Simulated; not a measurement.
This script for a single point of CaSiO3, space group I4/mcm with the Python package of the program (0.2.0) holds a mistake.

The script, `run_scf.py`:
```python
"""Ground state of CaSiO3 at the given structure."""

import json

import dft as az
import numpy as np

xtal = (
    az.Lattice.from_parameters(5.078584, 5.078584, 7.285342, alpha=90, beta=90, gamma=90)
    .space_group(140)
    .atom("Ca", [0.5, 0.0, 0.25])
    .atom("Si", [0.0, 0.0, 0.0])
    .atom("O", [0.5, 0.5, 0.25])
    .atom("O", [0.2779595, 0.7779595, 0.0])
    .primitive()
)

# the calculation
setup = (
    xtal.calculation()
    .functional("pbe")
    .basis(35 * az.Ry)
    .kpoints(5)
    .occupations(az.OccupationsMethod.COLD)
    .scf(tolerance=1e-08)
    .band_table()
    .forces()
    .stress()
)
done = setup.run(threads=1, backend="cpu")
report = done.report

print("%-22s %14.5f eV" % ("F = E - TS", report["free_energy_ev"]))
print("%-22s %14.5f eV" % ("E", report["internal_energy_ev"]))
print("%-22s %14.5f eV" % ("Harris-Foulkes", report["harris_foulkes_ev"]))
print("%-22s %14.5f eV" % ("Fermi level", report.fermi_energy_ev))

gap = None if "band_edges_ev" not in report else report["band_edges_ev"][1] - report["band_edges_ev"][0]
print("gap on the k mesh:", "none reported" if gap is None else f"{gap:.3f} eV")

print(setup.to_yaml())

keep = ["free_energy_ev", "energy_sigma0_ev", "fermi_energy_ev", "n_iterations", "converged", "magnetization_mub", "n_kpoints"]
with open("casio3.json", "w") as handle:
    json.dump({key: report[key] for key in keep}, handle, indent=1)

# forces in eV per angstrom
forces = np.array(report["forces_ev_ang"])
norms = np.linalg.norm(forces, axis=1)
print("largest force {:.4f} eV/A on atom {}".format(norms.max(), norms.argmax()))
print(np.array2string(forces, precision=4, suppress_small=True))

# the stress is positive in compression
sigma = report["stress_gpa"]
voigt = [sigma[0][0], sigma[1][1], sigma[2][2], sigma[1][2], sigma[0][2], sigma[0][1]]
print("stress xx yy zz yz xz xy (GPa):", " ".join(f"{s:.3f}" for s in voigt))
print("P =", round(10 * float(np.mean(voigt[:3])), 2), "kbar")
```

```console
$ python run_scf.py
DeckWarning: output.stress: scf.convergence.dr2_threshold = 1e-8 eV is looser than the 1e-9 eV advised for a printed stress (1e-10 eV for each atom of the cell: 10). What an SCF threshold leaves in a stress goes as its square root, and in the free energy as the threshold itself, and one threshold admits the most on a small cell: of the crystals measured, under no hybrid functional and no lock of the moments, on runs that ended without the residual-converged pass, on stresses that held no estimate of that error, the worst erred by over 100 MPa in a component at 1e-7 eV an atom and by under 5 at 1e-10. Set scf.convergence.dr2_threshold to 1e-9 eV or tighter. The threshold is an SCF's pass mark: one that does not reach it within its budget of iterations ends unconverged, or closes short of it on a stop that the run arms, and scf.convergence.dr2_threshold's page says what that costs each kind of run
F = E - TS                -8322.93306 eV
E                         -8322.93306 eV
Harris-Foulkes            -8322.93306 eV
Traceback (most recent call last):
  File "run_scf.py", line 36, in <module>
    print("%-22s %14.5f eV" % ("Fermi level", report.fermi_energy_ev))
                                              ^^^^^^^^^^^^^^^^^^^^^^
AttributeError: 'dict' object has no attribute 'fermi_energy_ev'
$ echo $?
1
```
(Warnings from the package without file and line.)

What is wrong, and how is it mended?

The fault: the report is a dict and is read by key. Mended:

```diff
--- before
+++ after
@@ -35,3 +35,3 @@
 print("%-22s %14.5f eV" % ("Harris-Foulkes", report["harris_foulkes_ev"]))
-print("%-22s %14.5f eV" % ("Fermi level", report.fermi_energy_ev))
+print("%-22s %14.5f eV" % ("Fermi level", report["fermi_energy_ev"]))
```

The mended script runs so:

```console
$ python run_scf.py
DeckWarning: output.stress: scf.convergence.dr2_threshold = 1e-8 eV is looser than the 1e-9 eV advised for a printed stress (1e-10 eV for each atom of the cell: 10). What an SCF threshold leaves in a stress goes as its square root, and in the free energy as the threshold itself, and one threshold admits the most on a [...]
F = E - TS                -8322.93306 eV
E                         -8322.93306 eV
Harris-Foulkes            -8322.93306 eV
Fermi level                  12.38962 eV
gap on the k mesh: 3.728 eV
crystal:
  lattice:
    a: 5.078584
    b: 5.078584
    c: 7.285342
    alpha: 90.0
    beta: 90.0
    gamma: 90.0
  space_group: 140
  atoms:
    - { symbol: Ca, position: [0.5, 0.0, 0.25] }
    - { symbol: Si, position: [0.0, 0.0, 0.0] }
    - { symbol: O, position: [0.5, 0.5, 0.25] }
    - { symbol: O, position: [0.2779595, 0.7779595, 0.0] }
  reduce_to_primitive: true
basis:
  ecutwfc: 476.19925930478996
kpoints:
  mp_grid:
    grid: [5, 5, 5]
hamiltonian:
  xc: pbe
scf:
  convergence:
    dr2_threshold: 1.0e-08
  occupations:
    method: cold
output:
  forces: true
  stress: true
  eigenvalues: true

largest force 0.0090 eV/A on atom 6
[[-0.     -0.      0.    ]
 [ 0.      0.     -0.    ]
 [ 0.     -0.     -0.    ]
 [-0.      0.      0.    ]
 [-0.      0.      0.    ]
 [ 0.     -0.     -0.    ]
 [-0.0064 -0.0064  0.    ]
 [ 0.0064 -0.0064 -0.    ]
 [ 0.0064  0.0064  0.    ]
 [-0.0064  0.0064  0.    ]]
stress xx yy zz yz xz xy (GPa): -0.363 -0.363 -0.404 -0.000 0.000 0.000
P = -3.77 kbar
```
(Warnings from the package without file and line, shortened.)

File `casio3.json` afterwards:
```json
{
 "free_energy_ev": -8322.933055194382,
 "energy_sigma0_ev": -8322.933055194382,
 "fermi_energy_ev": 12.38962490532391,
 "n_iterations": 7,
 "converged": true,
 "magnetization_mub": 0.0,
 "n_kpoints": 18
}
```

What to keep in mind:
- Total energies depend on the potentials; only differences at equal settings carry meaning. 
- Along an axis with an odd division the mesh misses the point at one half; a gap read on a finite mesh is an upper bound on this functional's gap.
- Semilocal gaps usually lie well under measured ones.
- The zero of the levels is a convention of the potentials, so an absolute Fermi energy is no work function.
- In a crystal with a gap the Fermi level's place inside it depends on smearing and mesh.
- The structure comes from a database of computed cells and needn't be a stable or known phase.
- Levels are Kohn-Sham eigenvalues on this mesh.

(Lines on the test bed's own set-up are left out of the output.)

Cost: 4 timed runs behind this (inputs of 10 atoms; 1 unconverged or failed) lasted 3.7 to 4.4 s of wall time each, on one thread (processor not recorded). The program was a development build.
